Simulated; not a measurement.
**Al2Cu: a line through an energy map**

Aim: follow the energy of Al2Cu (Fm-3m, No. 225; 9 atoms in the cell) along one coordinate, slide along a1, with the other held at slide along a2 = 0.000.

Program: an electronic-structure code. Level of theory: DFT LDA, scalar-relativistic, plane waves, PAW. These are calculated values, not measurements.

9 further runs of the same task are left out: 9 set aside as unsound or not needed.

**1. The system as given**

Symmetry: Fm-3m, No. 225, cubic system. Conventional cell: a = 5.670 Å, b = 5.670 Å, c = 5.670 Å, α = 90.00°, β = 90.00°, γ = 90.00°. Al (site symmetry -43m) is surrounded by 4 Cu at 2.46 Å. Cu (site symmetry m-3m) has 8 Al at 2.46 Å as nearest neighbours.

Structure file:

```cif
data_structure
_symmetry_space_group_name_H-M 'P 1'
_symmetry_Int_Tables_number 1
_cell_length_a 4.0094
_cell_length_b 4.0094
_cell_length_c 4.0094
_cell_angle_alpha 120.001
_cell_angle_beta 120.001
_cell_angle_gamma 89.998
_cell_volume 45.57
loop_
_atom_site_label
_atom_site_type_symbol
_atom_site_fract_x
_atom_site_fract_y
_atom_site_fract_z
_atom_site_occupancy
Al1 Al 0.75000 0.25000 0.50000 1
Al2 Al 0.25000 0.75000 0.50000 1
Cu1 Cu 0.50000 0.50000 0.00000 1
```

It goes back to an entry of the Materials Project, which need not be the stable form.

This cell was relaxed beforehand with the same method: volume 15.19 Å³/atom, gap on the mesh none (metal).

**2. Plan of the line**

Gamma surface: rigid slide across a plane, one fault a cell; the plane is (−1 1 1) of the conventional cell, and the faces at the cut hold Al and Cu.

First coordinate, slide along a1: 9 values from 0.000 to 0.889, periodic. Second coordinate, slide along a2: 9 values from 0.000 to 0.889, periodic.

Nothing else is relaxed (rigid halves, spacing across the cut fixed). Energies count from the perfect crystal. Points are written as (first, second).

The two vectors of the plane (Å): (-2.005, 2.005, -2.835); (-4.009, 0.000, 0.000).

**3. The run at (1/9, 0/9) of the map's two axes**

input.yaml

```yaml
crystal:
  lattice:
    - [-2.0046693342, 2.0046693342, -2.8351068707]
    - [-4.0093386685, 0.0, 0.0]
    - [-0.2227410371, 8.241418374, 5.3552018669]
  atoms:
    - { symbol: Al, position: [-0.0138888889, 0.0, 0.125] }
    - { symbol: Al, position: [0.6157407407, 0.6666666667, 0.4583333333] }
    - { symbol: Al, position: [0.2453703704, 0.3333333333, 0.7916666667] }
    - { symbol: Al, position: [0.5601851852, 0.6666666667, 0.9583333333] }
    - { symbol: Al, position: [0.3009259259, 0.3333333333, 0.2916666667] }
    - { symbol: Al, position: [-0.0694444444, 0.0, 0.625] }
    - { symbol: Cu, position: [0.3287037037, 0.3333333333, 0.0416666667] }
    - { symbol: Cu, position: [-0.0416666667, 0.0, 0.375] }
    - { symbol: Cu, position: [0.587962963, 0.6666666667, 0.7083333333] }
basis:
  ecutwfc: 520.0
kpoints:
  mp_grid: { grid: [11, 11, 4] }
hamiltonian:
  xc: lda
  pseudopotentials: { kind: paw, paw: { folder: soft_1 } }
scf:
  occupations: { method: gaussian, width: 0.15 }
output:
  forces: true
  stress: true
  eigenvalues: true
```

The run is started by

```console
dft run input.yaml --threads 4 --pin off --max-ram 8192MiB --backend cpu --events-out ev --progress --plain --runs-dir out
```

The program printed, shortened:

```text
Warning: <dir> the record states the generating functional pbe (its physics header spells it `PBE`), which answers neither for hamiltonian.xc's functional nor for the lda family's — results may be inconsistent (PPs are generated against a specific XC)
[...]
Warning: RAYON_NUM_THREADS=4 ignored (pool sized by the plan → 4); use --threads N
[...]
Pseudopotentials: kind: paw
Pseudopotential: Al, paw, valence charge 3, recommended cutoff 420 eV (normal), <dir>
Pseudopotential: Cu, paw, valence charge 19, recommended cutoff 420 eV (normal), <dir>
Functional definition: SPW92
[...]
Crystal: 9 atoms, lattice volume = 136.721 Å³
Basis set: ecut = 520 eV, 3695 PW (Γ)
Bands: 47, of which v1, the nominal top of the filled ones, is band 38 counted from 1 (37 counted from 0)
Symmetry: 1 space group operations
Space group: P1 (ITA 1), of the structure as read, at distance tolerance 5.2e-5 Å
k-points: 243 of 484 (time reversal used)
[...]
SCF iter   1: F=—  HF=-22757.064146 eV  |F-HF|=—  |Δ(HF+E_count)|=         —  Δρ=3.41e-1  dr2=1.07e2  ethr=3.10e-3  ⟨swp⟩=9.2  Hψ=53118  notcnv=0  defer=6
[...]
SCF iter  14: F=-22745.743107 eV  HF=-22745.743107 eV  |F-HF|=3.06e-9  |Δ(HF+E_count)|=   5.62e-9  Δρ=8.73e-7  dr2=1.65e-9  ethr=9.55e-12  ⟨swp⟩=3.0  Hψ=30628  notcnv=0
[...]
SCF converged after 14 iterations
Free energy (F): -22745.743107 eV
[...]
E sigma→0 (E₀):  -22745.727813 eV
Entropy (-TS):   -0.030589 eV (-3.399 meV/atom)
Fermi energy:    9.434910 eV
[...]
--- Forces (eV/Å), atoms counted from 1 ---
  atom   1  Al     0.09039108    -0.06141356     0.79927137
  atom   2  Al    -0.00409734     0.00834482     0.02491880
  atom   3  Al    -0.05529364     0.12383867    -0.04450024
  atom   4  Al    -2.17086736     0.13126481    -2.26705389
  atom   5  Al     0.04428713    -0.03263827     0.02501104
  atom   6  Al     0.00352802    -0.00269140    -0.01335070
  atom   7  Cu     2.12263739    -0.20797716     1.50091309
  atom   8  Cu     0.00719503    -0.00478866    -0.01742202
[...]
--- Stress (GPa, compression-positive) ---
        3.698181       1.225864       2.953949
        1.225864      -1.991057       1.717103
        2.953949       1.717103       4.070677
  P = ⅓ Tr σ = 1.9259 GPa (19.259 kbar)
--- Band table (eV; the first three rows and the last of 243) ---
[...]
```

Wall time 84 s (4 threads of Arm Neoverse V1, shared host); peak memory 1.5 GiB.

That is 44 meV/Å² from the zero.

**4. The run at (2/9, 0/9) of the map's two axes**

input.yaml

```yaml
crystal:
  lattice:
    - [-2.0046693342, 2.0046693342, -2.8351068707]
    - [-4.0093386685, 0.0, 0.0]
    - [-0.4454820743, 8.4641594112, 5.0401899924]
  atoms:
    - { symbol: Al, position: [-0.0277777778, 0.0, 0.125] }
    - { symbol: Al, position: [0.5648148148, 0.6666666667, 0.4583333333] }
    - { symbol: Al, position: [0.1574074074, 0.3333333333, 0.7916666667] }
    - { symbol: Al, position: [0.4537037037, 0.6666666667, 0.9583333333] }
    - { symbol: Al, position: [0.2685185185, 0.3333333333, 0.2916666667] }
    - { symbol: Al, position: [-0.1388888889, 0.0, 0.625] }
    - { symbol: Cu, position: [0.3240740741, 0.3333333333, 0.0416666667] }
    - { symbol: Cu, position: [-0.0833333333, 0.0, 0.375] }
    - { symbol: Cu, position: [0.5092592593, 0.6666666667, 0.7083333333] }
basis:
  ecutwfc: 520.0
kpoints:
  mp_grid: { grid: [11, 11, 4] }
hamiltonian:
  xc: lda
  pseudopotentials: { kind: paw, paw: { folder: soft_1 } }
scf:
  occupations: { method: gaussian, width: 0.15 }
output:
  forces: true
  stress: true
  eigenvalues: true
```

The run is started by

```console
dft run input.yaml --threads 4 --pin off --max-ram 8192MiB --backend cpu --events-out ev --progress --plain --runs-dir out
```

The program printed, shortened:

```text
Warning: <dir> the record states the generating functional pbe (its physics header spells it `PBE`), which answers neither for hamiltonian.xc's functional nor for the lda family's — results may be inconsistent (PPs are generated against a specific XC)
[...]
Warning: RAYON_NUM_THREADS=4 ignored (pool sized by the plan → 4); use --threads N
[...]
[... 4 set-up lines as earlier in the session ...]
[...]
Crystal: 9 atoms, lattice volume = 136.721 Å³
Basis set: ecut = 520 eV, 3707 PW (Γ)
Bands: 47, of which v1, the nominal top of the filled ones, is band 38 counted from 1 (37 counted from 0)
[... 2 set-up lines as earlier in the session ...]
k-points: 243 of 484 (time reversal used)
[...]
SCF iter   1: F=—  HF=-22754.394043 eV  |F-HF|=—  |Δ(HF+E_count)|=         —  Δρ=3.30e-1  dr2=1.00e2  ethr=3.10e-3  ⟨swp⟩=8.9  Hψ=53441  notcnv=0  defer=4
[...]
SCF iter  12: F=-22743.409776 eV  HF=-22743.409776 eV  |F-HF|=8.47e-8  |Δ(HF+E_count)|=   1.06e-7  Δρ=5.29e-6  dr2=6.44e-8  ethr=1.33e-10  ⟨swp⟩=10.8  Hψ=62714  notcnv=0
[...]
SCF converged after 12 iterations
Free energy (F): -22743.409776 eV
[...]
E sigma→0 (E₀):  -22743.393893 eV
Entropy (-TS):   -0.031767 eV (-3.530 meV/atom)
Fermi energy:    9.450446 eV
[...]
--- Forces (eV/Å), atoms counted from 1 ---
  atom   1  Al    -0.27461047     0.35549882     2.48706261
  atom   2  Al    -0.00695282     0.01805026     0.03928160
  atom   3  Al    -0.09027731     0.25772962    -0.10852390
  atom   4  Al    -7.86380390    -2.42670776    -6.63780266
  atom   5  Al     0.08433699     0.02184633     0.06312255
  atom   6  Al     0.00149375     0.00151579    -0.01346173
  atom   7  Cu     8.21667883     1.66852082     4.20151911
  atom   8  Cu     0.02376476    -0.02718705    -0.05788658
[...]
--- Stress (GPa, compression-positive) ---
       14.418762       4.772651       7.345389
        4.772651      -1.431872       4.184190
        7.345389       4.184190      10.750234
  P = ⅓ Tr σ = 7.9124 GPa (79.124 kbar)
--- Band table (eV; the first three rows and the last of 243) ---
[...]
```

Wall time 74 s (4 threads of Arm Neoverse V1, shared host); peak memory 1.5 GiB.

Energy on the map's scale: 211 meV/Å².

**5. Changed: mixing.algorithm broyden, mixing.beta 0.2, ecutwfc left out**

input.yaml: that of step 4 with these lines changed.

```diff
@@ -15,4 +15,2 @@
     - { symbol: Cu, position: [0.5092592593, 0.6666666667, 0.7083333333] }
-basis:
-  ecutwfc: 520.0
 kpoints:
@@ -24,5 +22,6 @@
   occupations: { method: gaussian, width: 0.15 }
+  mixing: { algorithm: broyden, beta: 0.2 }
 output:
   forces: true
+  eigenvalues: true
   stress: true
-  eigenvalues: true
```

The run is started by

```console
dft run input.yaml --threads 4 --pin off --max-ram 8192MiB --backend cpu --events-out ev --progress --plain --runs-dir out
```

The program printed, shortened:

```text
Warning: <dir> the record states the generating functional pbe (its physics header spells it `PBE`), which answers neither for hamiltonian.xc's functional nor for the lda family's — results may be inconsistent (PPs are generated against a specific XC)
[...]
Warning: RAYON_NUM_THREADS=4 ignored (pool sized by the plan → 4); use --threads N
[...]
[... 4 set-up lines as earlier in the session ...]
[...]
Crystal: 9 atoms, lattice volume = 136.721 Å³
Basis set: ecut = 420 eV, 2681 PW (Γ)
Bands: 47, of which v1, the nominal top of the filled ones, is band 38 counted from 1 (37 counted from 0)
[... 2 set-up lines as earlier in the session ...]
k-points: 243 of 484 (time reversal used)
[...]
SCF converged after 17 iterations
Stability not checked: this state was not tested for a lower state beside it, because the mixer in use, unlike msr1, does not test its closes by its own steps (another_mixer; see scf.mixing.algorithm and scf.lower_state_search)
Free energy (F): -22743.405125 eV
[...]
E sigma→0 (E₀):  -22743.389241 eV
Entropy (-TS):   -0.031767 eV (-3.530 meV/atom)
Fermi energy:    9.450490 eV
[...]
--- Forces (eV/Å), atoms counted from 1 ---
  atom   1  Al    -0.27463964     0.35538779     2.48720618
  atom   2  Al    -0.00695946     0.01807062     0.03928674
  atom   3  Al    -0.09031549     0.25781857    -0.10850880
  atom   4  Al    -7.86513048    -2.42692897    -6.63858339
  atom   5  Al     0.08433711     0.02179272     0.06307047
  atom   6  Al     0.00149448     0.00149281    -0.01348926
  atom   7  Cu     8.21810665     1.66879976     4.20222571
  atom   8  Cu     0.02377185    -0.02710003    -0.05780729
[...]
--- Stress (GPa, compression-positive) ---
       14.422237       4.773527       7.346704
        4.773528      -1.430500       4.184857
        7.346704       4.184857      10.752781
  P = ⅓ Tr σ = 7.9148 GPa (79.148 kbar)
--- Band table (eV; the first three rows and the last of 243) ---
[...]
```

It took 73 s on 4 threads of Arm Neoverse V1, shared host; peak memory 1.2 GiB.

| run | ending | energy change | pressure (GPa) | gap (eV) | force (eV/Å) | cycles | time |
| --- | --- | --- | --- | --- | --- | --- | --- |
| step 4 | converged | 0 | 7.9 | 0.00 | 10.57 | 12 | 74 s |
| variant | converged | +0.5 meV/atom | 7.9 | 0.00 | 10.57 | 17 | 73 s |

Changing the mixing and cutoff moves the energy by +0.5 meV/atom.

**6. Point (3/9, 0/9) of the map's two axes**

input.yaml

```yaml
crystal:
  lattice:
    - [-2.0046693342, 2.0046693342, -2.8351068707]
    - [-4.0093386685, 0.0, 0.0]
    - [-0.6682231114, 8.6869004483, 4.7251781178]
  atoms:
    - { symbol: Al, position: [-0.0416666667, 0.0, 0.125] }
    - { symbol: Al, position: [0.5138888889, 0.6666666667, 0.4583333333] }
    - { symbol: Al, position: [0.0694444444, 0.3333333333, 0.7916666667] }
    - { symbol: Al, position: [0.3472222222, 0.6666666667, 0.9583333333] }
    - { symbol: Al, position: [0.2361111111, 0.3333333333, 0.2916666667] }
    - { symbol: Al, position: [-0.2083333333, 0.0, 0.625] }
    - { symbol: Cu, position: [0.3194444444, 0.3333333333, 0.0416666667] }
    - { symbol: Cu, position: [-0.125, 0.0, 0.375] }
    - { symbol: Cu, position: [0.4305555556, 0.6666666667, 0.7083333333] }
basis:
  ecutwfc: 520.0
kpoints:
  mp_grid: { grid: [11, 11, 4] }
hamiltonian:
  xc: lda
  pseudopotentials: { kind: paw, paw: { folder: soft_1 } }
scf:
  occupations: { method: gaussian, width: 0.15 }
output:
  forces: true
  stress: true
  eigenvalues: true
```

The run is started by

```console
dft run input.yaml --threads 4 --pin off --max-ram 8192MiB --backend cpu --events-out ev --progress --plain --runs-dir out
```

The program printed, shortened:

```text
Warning: <dir> the record states the generating functional pbe (its physics header spells it `PBE`), which answers neither for hamiltonian.xc's functional nor for the lda family's — results may be inconsistent (PPs are generated against a specific XC)
[...]
Warning: RAYON_NUM_THREADS=4 ignored (pool sized by the plan → 4); use --threads N
[...]
[... 4 set-up lines as earlier in the session ...]
[...]
Crystal: 9 atoms, lattice volume = 136.721 Å³
Basis set: ecut = 520 eV, 3699 PW (Γ)
Bands: 47, of which v1, the nominal top of the filled ones, is band 38 counted from 1 (37 counted from 0)
[... 2 set-up lines as earlier in the session ...]
k-points: 243 of 484 (time reversal used)
[...]
SCF iter   1: F=—  HF=-22749.317733 eV  |F-HF|=—  |Δ(HF+E_count)|=         —  Δρ=3.18e-1  dr2=9.52e1  ethr=3.10e-3  ⟨swp⟩=9.1  Hψ=54633  notcnv=0  defer=2
[...]
SCF iter  14: F=-22738.955693 eV  HF=-22738.955693 eV  |F-HF|=1.19e-8  |Δ(HF+E_count)|=   5.38e-8  Δρ=4.43e-6  dr2=1.74e-8  ethr=1.33e-10  ⟨swp⟩=12.2  Hψ=53349  notcnv=0
[...]
SCF converged after 14 iterations
Free energy (F): -22738.955693 eV
[...]
E sigma→0 (E₀):  -22738.941560 eV
Entropy (-TS):   -0.028266 eV (-3.141 meV/atom)
Fermi energy:    9.469502 eV
[...]
--- Forces (eV/Å), atoms counted from 1 ---
  atom   1  Al    -1.35920921     1.53079328     4.64499270
  atom   2  Al    -0.01023068     0.01752259     0.03660555
  atom   3  Al    -0.05441310     0.32888339    -0.10858940
  atom   4  Al   -16.86270510   -10.49174623   -10.97905392
  atom   5  Al     0.09354946     0.15901982     0.11408011
  atom   6  Al     0.00140271    -0.00534491    -0.01921080
  atom   7  Cu    18.28664732     8.33767693     6.33100390
  atom   8  Cu     0.04232577    -0.06237897    -0.09846843
[...]
--- Stress (GPa, compression-positive) ---
       29.466345      13.783670       7.842291
       13.783670       5.901811       8.921386
        7.842291       8.921386      14.454804
  P = ⅓ Tr σ = 16.6077 GPa (166.077 kbar)
--- Band table (eV; the first three rows and the last of 243) ---
[...]
```

It took 73 s on 4 threads of Arm Neoverse V1, shared host; peak memory 1.5 GiB.

On the map this point reads 531 meV/Å².

(Continued in part 2 of 2.)
